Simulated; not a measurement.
# MnCo: competing magnetic orders, part 3 of 4

Aim: compare arrangements of the moments in a cell of MnCo: parallel, none, and patterns of up and down. The runs shown use PAW and LAPW. Its runs: parallel moments (PAW and LAPW); no spin polarisation (PAW); moments start +- (PAW and LAPW).

DFT PBE; a Materials Project cell. Earlier steps stand in the parts before.

## (5) Moments start +-, PAW

File input.yaml:

```yaml
crystal:
  lattice:
    - [2.8536, 0.0, 0.0]
    - [0.0, 2.8536, 0.0]
    - [0.0, 0.0, 2.8536]
  atoms:
    - { symbol: Mn, position: [0.0, 0.0, 0.0], spin: 4.0 }
    - { symbol: Co, position: [0.5, 0.5, 0.5], spin: -2.0 }
magnetization:
  spin_polarized: true
kpoints:
  mp_grid: { grid: [13, 13, 13] }
scf:
  occupations: { method: fermi_dirac, width: 0.1 }
  lower_state_search: "off"
hamiltonian:
  xc: pbe
  pseudopotentials: { kind: paw }
output:
  forces: true
  stress: true
  eigenvalues: true
  populations: true
  write_density: true
  write_potential: true
  elf: true
  volumetric_format: npy
```

Started as:

```
> dft run input.yaml --threads 1 --pin off --max-ram 3072MiB --backend cpu --events-out ev --progress --plain --runs-dir out
```

Standard output:

```text
Engine: dft
Pseudopotentials: kind: paw
Pseudopotential: Mn, paw, valence charge 15, recommended cutoff 420 eV (normal)
Pseudopotential: Co, paw, valence charge 17, recommended cutoff 420 eV (normal)
Functional definition: PBE
  parameter kappa = 0.804
  parameter beta = 0.06672455060314922
  exchange = pbe_x(kappa = kappa, mu = beta*pi^2/3)
  correlation = pbe_c(beta = beta)
Crystal: 2 atoms, lattice volume = 23.237 Å³
Basis set: ecut = 420 eV, 461 PW (Γ), exchange–correlation on 40×40×40 points (8 copies of the dense FFT grid, shifted against one another)
Bands: 23, of which v1, the nominal top of the filled ones, is band 16 counted from 1 (15 counted from 0)
Symmetry: 48 space group operations
Space group: Pm-3m (ITA 221), of the structure as read, at distance tolerance 2.9e-5 Å
Magnetic group: BNS 221.92 (UNI 1594), of the structure as read, at distance tolerance 2.9e-5 Å
k-points: 84 of 2197
Non-local potential: Mn, projectors of the file, l = 0: 3, l = 1: 2, l = 2: 3, l = 3: 1
Non-local potential: Co, projectors of the file, l = 0: 3, l = 1: 2, l = 2: 3, l = 3: 1
PAW form: soft (Blöchl's): semilocal exchange-correlation on the pseudo side does not see the compensation charge
PAW one-centre angular grid: Mn, 590 points (default); XC on 64 Gauss nodes
PAW one-centre angular grid: Co, 590 points (default); XC on 64 Gauss nodes
Initial density: superposition of atomic densities (chi_scale 0.1, normalization cell)
Starting moments: Σ|m| = 6 μB on 2 of 2 sites
Initial wavefunctions: pseudopotential atomic-orbital guess
Functional: x = pbe(κ = 0.804, μ = 0.2195149727645171), c = pbe(β = 0.06672455060314922)
SCF iter   1: F=—  HF=-9024.109424 eV  |F-HF|=—  |Δ(HF+E_count)|=         —  Δρ=1.53e-1 (↑1.53e-1 ↓6.33e-2)  dr2=3.10e0  dr2_m=2.31e0  M=2.459 μB ∫|m|=4.220 μB  β_m=0.30  ethr=3.10e-3  ⟨swp⟩=4.5  Hψ=14003  notcnv=0
preconditioner: auto → none  [metal: Δε(μ)=0.007 eV  Ē_g=8.819 eV  σ=0.100 eV  W_gap=0.02  n_scr=6 (ndim 8)  ℏωp=30.8 eV  f_vac=0.000  D(μ)=3.60/eV (n_scr^D=56)  sad-step TF]
SCF iter   2: F=—  HF=-9024.331349 eV  |F-HF|=—  |Δ(HF+E_count)|=   2.22e-1  Δρ=1.31e-1 (↑2.78e-2 ↓1.31e-1)  dr2=3.54e0  dr2_m=7.25e-1  M=2.128 μB ∫|m|=4.289 μB  β_m=0.30  ethr=3.10e-3  ⟨swp⟩=2.9  Hψ=7762  notcnv=0  defer=32
SCF iter   3: F=—  HF=-9024.263383 eV  |F-HF|=—  |Δ(HF+E_count)|=   6.80e-2  Δρ=8.54e-2 (↑8.54e-2 ↓5.21e-2)  dr2=3.61e-1  dr2_m=9.93e-1  M=2.606 μB ∫|m|=4.101 μB  β_m=0.30  ethr=3.10e-3  ⟨swp⟩=2.1  Hψ=5942  notcnv=0  defer=29
SCF iter   4: F=—  HF=-9024.328824 eV  |F-HF|=—  |Δ(HF+E_count)|=   6.54e-2  Δρ=6.11e-2 (↑5.45e-2 ↓6.11e-2)  dr2=9.60e-3  dr2_m=7.09e-1  M=2.633 μB ∫|m|=3.975 μB  β_m=0.30  ethr=1.13e-3  ⟨swp⟩=2.0  Hψ=5898  notcnv=0  defer=24
SCF iter   5: F=—  HF=-9024.390293 eV  |F-HF|=—  |Δ(HF+E_count)|=   6.15e-2  Δρ=5.87e-2 (↑4.99e-2 ↓5.87e-2)  dr2=2.31e-2  dr2_m=6.27e-1  M=2.731 μB ∫|m|=3.829 μB  β_m=0.30  ethr=3.00e-5  ⟨swp⟩=2.0  Hψ=7634  notcnv=0  defer=24
SCF iter   6: F=—  HF=-9024.442504 eV  |F-HF|=—  |Δ(HF+E_count)|=   5.22e-2  Δρ=5.78e-2 (↑5.78e-2 ↓5.35e-2)  dr2=4.33e-3  dr2_m=6.59e-1  M=2.898 μB ∫|m|=3.673 μB  β_m=0.30  ethr=3.00e-5  ⟨swp⟩=2.3  Hψ=5190  notcnv=0  defer=24
SCF iter   7: F=—  HF=-9024.493423 eV  |F-HF|=—  |Δ(HF+E_count)|=   5.09e-2  Δρ=5.76e-2 (↑5.67e-2 ↓5.76e-2)  dr2=3.08e-4  dr2_m=6.96e-1  M=3.055 μB ∫|m|=3.529 μB  β_m=0.30  ethr=1.35e-5  ⟨swp⟩=2.4  Hψ=5870  notcnv=0  defer=24
SCF iter   8: F=—  HF=-9024.547333 eV  |F-HF|=—  |Δ(HF+E_count)|=   5.39e-2  Δρ=6.16e-2 (↑6.08e-2 ↓6.16e-2)  dr2=1.82e-4  dr2_m=7.97e-1  M=3.246 μB ∫|m|=3.437 μB  β_m=0.30  ethr=9.63e-7  ⟨swp⟩=2.0  Hψ=6988  notcnv=0  defer=24
SCF iter   9: F=—  HF=-9024.609405 eV  |F-HF|=—  |Δ(HF+E_count)|=   6.21e-2  Δρ=6.59e-2 (↑6.59e-2 ↓6.53e-2)  dr2=3.31e-4  dr2_m=9.17e-1  M=3.451 μB ∫|m|=3.554 μB  β_m=0.30  ethr=5.69e-7  ⟨swp⟩=2.2  Hψ=7322  notcnv=0  defer=24
SCF iter  10: F=—  HF=-9024.680474 eV  |F-HF|=—  |Δ(HF+E_count)|=   7.11e-2  Δρ=6.83e-2 (↑6.80e-2 ↓6.83e-2)  dr2=4.10e-4  dr2_m=9.89e-1  M=3.641 μB ∫|m|=3.714 μB  β_m=0.30  ethr=5.69e-7  ⟨swp⟩=2.2  Hψ=7209  notcnv=0  defer=24
SCF iter  11: F=—  HF=-9024.755378 eV  |F-HF|=—  |Δ(HF+E_count)|=   7.49e-2  Δρ=7.06e-2 (↑6.49e-2 ↓7.06e-2)  dr2=8.30e-3  dr2_m=9.74e-1  M=3.795 μB ∫|m|=3.859 μB  β_m=0.30  ethr=5.69e-7  ⟨swp⟩=2.4  Hψ=7040  notcnv=0  defer=24
SCF iter  12: F=—  HF=-9024.827355 eV  |F-HF|=—  |Δ(HF+E_count)|=   7.20e-2  Δρ=6.96e-2 (↑5.77e-2 ↓6.96e-2)  dr2=3.53e-2  dr2_m=8.58e-1  M=3.897 μB ∫|m|=3.965 μB  β_m=0.30  ethr=5.69e-7  ⟨swp⟩=2.3  Hψ=7208  notcnv=0  defer=24
SCF iter  13: F=—  HF=-9024.888822 eV  |F-HF|=—  |Δ(HF+E_count)|=   6.15e-2  Δρ=6.49e-2 (↑4.81e-2 ↓6.49e-2)  dr2=6.83e-2  dr2_m=6.73e-1  M=3.948 μB ∫|m|=4.026 μB  β_m=0.30  ethr=5.69e-7  ⟨swp⟩=2.2  Hψ=6987  notcnv=0  defer=24
SCF iter  14: F=—  HF=-9024.936921 eV  |F-HF|=—  |Δ(HF+E_count)|=   4.81e-2  Δρ=5.97e-2 (↑3.82e-2 ↓5.97e-2)  dr2=1.12e-1  dr2_m=5.01e-1  M=3.972 μB ∫|m|=4.061 μB  β_m=0.30  ethr=5.69e-7  ⟨swp⟩=2.1  Hψ=7034  notcnv=0  defer=24
SCF iter  15: F=—  HF=-9024.973316 eV  |F-HF|=—  |Δ(HF+E_count)|=   3.64e-2  Δρ=5.54e-2 (↑2.92e-2 ↓5.54e-2)  dr2=1.64e-1  dr2_m=3.70e-1  M=3.985 μB ∫|m|=4.085 μB  β_m=0.30  ethr=5.69e-7  ⟨swp⟩=2.0  Hψ=6876  notcnv=0  defer=24
Mixer restart at iter 15: flushing history
spin-set hold released at iteration 15 (site moments' squared step at or under half its running peak, from the soft ceiling on): the magnetisation degrees of freedom join the quasi-Newton model from the next iteration; the mixer history was flushed
SCF iter  16: F=—  HF=-9025.119068 eV  |F-HF|=—  |Δ(HF+E_count)|=   1.46e-1  Δρ=7.67e-2 (↑7.67e-2 ↓3.26e-2)  dr2=2.29e0  dr2_m=1.22e-1  M=3.999 μB ∫|m|=4.081 μB  β_m=0.17  ethr=5.69e-7  ⟨swp⟩=3.7  Hψ=11436  notcnv=0  defer=24  recentre
SCF iter  17: F=—  HF=-9025.080571 eV  |F-HF|=—  |Δ(HF+E_count)|=   3.85e-2  Δρ=8.95e-2 (↑1.62e-2 ↓8.95e-2)  dr2=1.91e0  dr2_m=3.88e-1  M=3.972 μB ∫|m|=4.088 μB  β_m=0.02  ethr=5.69e-7  ⟨swp⟩=3.7  Hψ=12119  notcnv=0  defer=36
SCF iter  18: F=—  HF=-9024.994258 eV  |F-HF|=—  |Δ(HF+E_count)|=   8.63e-2  Δρ=3.45e-2 (↑3.45e-2 ↓2.85e-2)  dr2=1.26e-2  dr2_m=2.06e-1  M=4.008 μB ∫|m|=4.113 μB  β_m=0.02  ethr=5.69e-7  ⟨swp⟩=3.4  Hψ=10787  notcnv=0  defer=36
SCF iter  19: F=—  HF=-9025.010460 eV  |F-HF|=—  |Δ(HF+E_count)|=   1.62e-2  Δρ=2.95e-2 (↑2.95e-2 ↓2.19e-2)  dr2=1.23e-2  dr2_m=1.38e-1  M=4.018 μB ∫|m|=4.131 μB  β_m=0.04  ethr=5.69e-7  ⟨swp⟩=2.0  Hψ=7329  notcnv=0  defer=32
SCF iter  20: F=—  HF=-9025.039711 eV  |F-HF|=—  |Δ(HF+E_count)|=   2.93e-2  Δρ=1.85e-2 (↑1.42e-2 ↓1.85e-2)  dr2=4.17e-2  dr2_m=4.71e-2  M=4.047 μB ∫|m|=4.190 μB  β_m=0.20  ethr=5.69e-7  ⟨swp⟩=3.0  Hψ=8726  notcnv=0  defer=32
SCF iter  21: F=—  HF=-9025.046391 eV  |F-HF|=—  |Δ(HF+E_count)|=   6.68e-3  Δρ=8.63e-3 (↑5.06e-3 ↓8.63e-3)  dr2=1.48e-2  dr2_m=4.83e-3  M=4.044 μB ∫|m|=4.201 μB  β_m=0.40  ethr=5.69e-7  ⟨swp⟩=2.9  Hψ=9132  notcnv=0  defer=32
SCF iter  22: F=—  HF=-9025.047004 eV  |F-HF|=—  |Δ(HF+E_count)|=   6.13e-4  Δρ=3.81e-3 (↑2.05e-3 ↓3.81e-3)  dr2=1.03e-3  dr2_m=1.30e-3  M=4.039 μB ∫|m|=4.191 μB  β_m=0.53  ethr=5.69e-7  ⟨swp⟩=2.0  Hψ=7189  notcnv=0  defer=32
SCF iter  23: F=—  HF=-9025.047746 eV  |F-HF|=—  |Δ(HF+E_count)|=   7.42e-4  Δρ=5.13e-4 (↑4.83e-4 ↓5.13e-4)  dr2=6.62e-6  dr2_m=4.39e-5  M=4.031 μB ∫|m|=4.183 μB  β_m=0.76  ethr=5.69e-7  ⟨swp⟩=2.0  Hψ=6430  notcnv=0  defer=32
SCF iter  24: F=—  HF=-9025.047794 eV  |F-HF|=—  |Δ(HF+E_count)|=   4.72e-5  Δρ=2.07e-4 (↑2.07e-4 ↓1.85e-4)  dr2=2.30e-5  dr2_m=1.44e-6  M=4.031 μB ∫|m|=4.185 μB  β_m=0.88  ethr=2.07e-8  ⟨swp⟩=2.2  Hψ=6360  notcnv=0  defer=32
SCF iter  25: F=—  HF=-9025.047795 eV  |F-HF|=—  |Δ(HF+E_count)|=   1.36e-6  Δρ=4.67e-5 (↑3.13e-5 ↓4.67e-5)  dr2=1.05e-6  dr2_m=5.31e-8  M=4.031 μB ∫|m|=4.186 μB  β_m=0.94  ethr=2.07e-8  ⟨swp⟩=1.8  Hψ=4497  notcnv=0  defer=32
SCF iter  26: F=—  HF=-9025.047795 eV  |F-HF|=—  |Δ(HF+E_count)|=   2.44e-8  Δρ=2.17e-5 (↑1.45e-5 ↓2.17e-5)  dr2=2.38e-7  dr2_m=4.02e-9  M=4.031 μB ∫|m|=4.186 μB  β_m=0.90  ethr=3.27e-9  ⟨swp⟩=1.1  Hψ=3868  notcnv=0  defer=32
SCF iter  27: F=-9025.047795 eV  HF=-9025.047795 eV  |F-HF|=7.64e-9  |Δ(HF+E_count)|=   1.19e-8  Δρ=4.60e-6 (↑2.52e-6 ↓4.60e-6)  dr2=8.25e-9  dr2_m=3.28e-10  M=4.031 μB ∫|m|=4.186 μB  ethr=3.13e-10  ⟨swp⟩=6.4  Hψ=20317  notcnv=0
SCF 1 converged in 27 iterations: F = -9025.047795 eV  dr2 = 8.25e-9
SCF converged after 27 iterations
Magnetization: 4.0305 μB (18.0153 up, 13.9847 down)
Absolute magnetization: 4.1862 μB (∫|ρ↑−ρ↓|, with the PAW one-centre terms)
Spin contamination: 0.0917 ħ² per cell (⟨S²⟩ above its minimum at these occupations)
Per-site moments (μB) at R_I (Å): [(2.754014001845696, 1.0194071630487007), (1.2631219988460347, 1.0194071630487007)]
Free energy (F): -9025.047795 eV
Harris-Foulkes:  -9025.047795 eV  (|F-HF|=7.64e-9)
Internal energy: -9024.990305 eV  (E = F + TS)
E sigma→0 (E₀):  -9025.019050 eV
Entropy (-TS):   -0.057490 eV (-28.745 meV/atom)
Fermi energy:    17.960929 eV
--- Per-component energies (eV) ---
  E_band       = -444.030366
  E_kinetic    = 758.286669
  E_local      = -4599.099455  (includes V_loc(G=0)·N_el)
  E_nonlocal   = 696.199892
  E_hartree    = 1919.429866
  E_xc         = -273.068617
  E_vxc        = -351.205027  (∫ρ·V_xc dr)
  E_paw        = -2815.269544  (= ΣΔE_a)
  E_vpaw       = -787.067571  (= ΣTr[D̂ρ^β])
  E_aug_tail   = 0.000040  (compensation charges beyond the density's cutoff)
  E_ewald      = -4711.469156
  E_smearing   = -0.057490  (= −TS)
  E_closure    = -0.000000  (closes the sum)
  Σ components = -9025.047795   (vs F -9025.047795, Δ=0.00e0)
--- Forces (eV/Å), atoms counted from 1 ---
  atom   1  Mn    -0.00000000     0.00000000     0.00000000
  atom   2  Co     0.00000000    -0.00000000    -0.00000000
  max |Σ_I F_I| component: 6.98e-29 eV/Å
--- Stress (GPa, compression-positive) ---
       -0.030006       0.000000       0.000000
        0.000000      -0.030006       0.000000
        0.000000       0.000000      -0.030006
  P = ⅓ Tr σ = -0.0300 GPa (-0.300 kbar)
--- Band table (eV; the first three rows and the last of 168) ---
  k-point 0 ↑: bands = ["-77.6795", "-62.4366", "-40.9265", "-40.9265", "-40.9265", "-31.1229", "-31.1229", "-31.1229", "9.4151", "13.1684", "13.1684", "15.7800", "15.7800", "15.7800", "16.9119", "16.9119", "18.2189", "18.2189", "18.2189", "27.4452", "27.4452", "27.4452", "33.2670"]
  k-point 1 ↑: bands = ["-77.6793", "-62.4361", "-40.9286", "-40.9262", "-40.9262", "-31.1287", "-31.1227", "-31.1227", "9.5365", "13.2203", "13.2209", "15.7785", "15.7785", "15.8129", "16.8573", "16.9337", "18.1116", "18.1116", "18.1828", "26.6292", "27.6792", "27.6792", "33.2955"]
  k-point 2 ↑: bands = ["-77.6788", "-62.4348", "-40.9343", "-40.9256", "-40.9256", "-31.1447", "-31.1219", "-31.1219", "9.8945", "13.3646", "13.3735", "15.7785", "15.7785", "15.9098", "16.6966", "16.9963", "17.8259", "17.8259", "18.0770", "24.9166", "28.3435", "28.3435", "33.3835"]
  k-point 83 ↓: bands = ["-76.0994", "-59.2871", "-39.4277", "-39.4276", "-39.4276", "-28.1510", "-28.1510", "-28.1508", "15.5826", "15.6387", "15.6387", "16.2878", "16.3414", "16.3414", "18.8514", "18.8514", "20.7610", "20.7610", "25.7029", "26.5800", "26.5800", "27.5176", "28.1095"]
--- Löwdin populations: 2 sites ---
  site symbol       q [e]    m [muB]
     0     Mn     14.7456     2.9271
     1     Co     16.8132     1.2062
  spilling = 0.013788 (of n_electrons = 32.000000)
```

Wall time 10 s (1 thread of Intel Xeon Platinum 8488C (Sapphire Rapids), shared host); peak memory 0.39 GiB.

Read from it: total moment 4.03 μB; site moments Mn1 2.75, Co2 1.26 μB; pressure -0.03 GPa; no gap.

Density in a lattice plane of the grid's cell (edges 2.85 and 2.85 Å, at 0.000 of the third edge), which holds Mn.

Ten even steps from ' ' (0.23 e/Å³) to '@' (28.39 e/Å³):
```
%%##**==::..                          ..::==**##
**++==--..                              ..--==++
----::....                              ....::--
......                                      ....
                                                
                                                
                                                
                                                
                                                
                                                
                                                
                                                
                                                
                                                
                                                
......                                      ....
----::....                              ....::--
**++==--..                              ..--==++
%%##**==::..                          ..::==**##
@@%%##==::..                          ..::==##%%
```
Columns run along the first of these edges and rows up along the second, over one cell in 24 and 20 even steps from the bottom left corner. Atoms in the plane (fractional): Mn at (0.00, 0.00).

ELF in the same plane.

Values, 12 rows by 12 columns:
```
0.85 0.78 0.59 0.31 0.15 0.22 0.29 0.22 0.15 0.31 0.59 0.78
0.66 0.59 0.41 0.22 0.17 0.28 0.34 0.28 0.17 0.22 0.41 0.59
0.37 0.31 0.22 0.17 0.24 0.35 0.38 0.35 0.24 0.17 0.22 0.31
0.15 0.15 0.17 0.24 0.34 0.38 0.39 0.38 0.34 0.24 0.17 0.15
0.19 0.22 0.28 0.35 0.38 0.38 0.38 0.38 0.38 0.35 0.28 0.22
0.26 0.29 0.34 0.38 0.39 0.38 0.37 0.38 0.39 0.38 0.34 0.29
0.19 0.22 0.28 0.35 0.38 0.38 0.38 0.38 0.38 0.35 0.28 0.22
0.15 0.15 0.17 0.24 0.34 0.38 0.39 0.38 0.34 0.24 0.17 0.15
0.37 0.31 0.22 0.17 0.24 0.35 0.38 0.35 0.24 0.17 0.22 0.31
0.66 0.59 0.41 0.22 0.17 0.28 0.34 0.28 0.17 0.22 0.41 0.59
0.85 0.78 0.59 0.31 0.15 0.22 0.29 0.22 0.15 0.31 0.59 0.78
0.90 0.85 0.66 0.37 0.15 0.19 0.26 0.19 0.15 0.37 0.66 0.85
```
Columns run along the first of these edges and rows up along the second, over one cell in 12 and 12 even steps from the bottom left corner. Atoms in the plane (fractional): Mn at (0.00, 0.00).

Both are smooth fields of the valence electrons: close to the nuclei they are not physical.

Spin density (up less down) in a lattice plane of the grid's cell (edges 2.85 and 2.85 Å, at 0.000 of the third edge), which holds Mn.

Ten even steps from '0' (-0.04 e/Å³) to '9' (6.03 e/Å³):
```
876421000000000000012467
654211000000000000011245
332110000000000000001123
111000000000000000000011
100000000000000000000000
000000000000000000000000
000000000000000000000000
000000000000000000000000
000000000000000000000000
000000000000000000000000
000000000000000000000000
000000000000000000000000
000000000000000000000000
000000000000000000000000
100000000000000000000000
111000000000000000000011
332110000000000000001123
654211000000000000011245
876421000000000000012467
987431100000000000113478
```
Columns run along the first of these edges and rows up along the second, over one cell in 24 and 20 even steps from the bottom left corner. Atoms in the plane (fractional): Mn at (0.00, 0.00).

(Continued in part 4 of 4.)
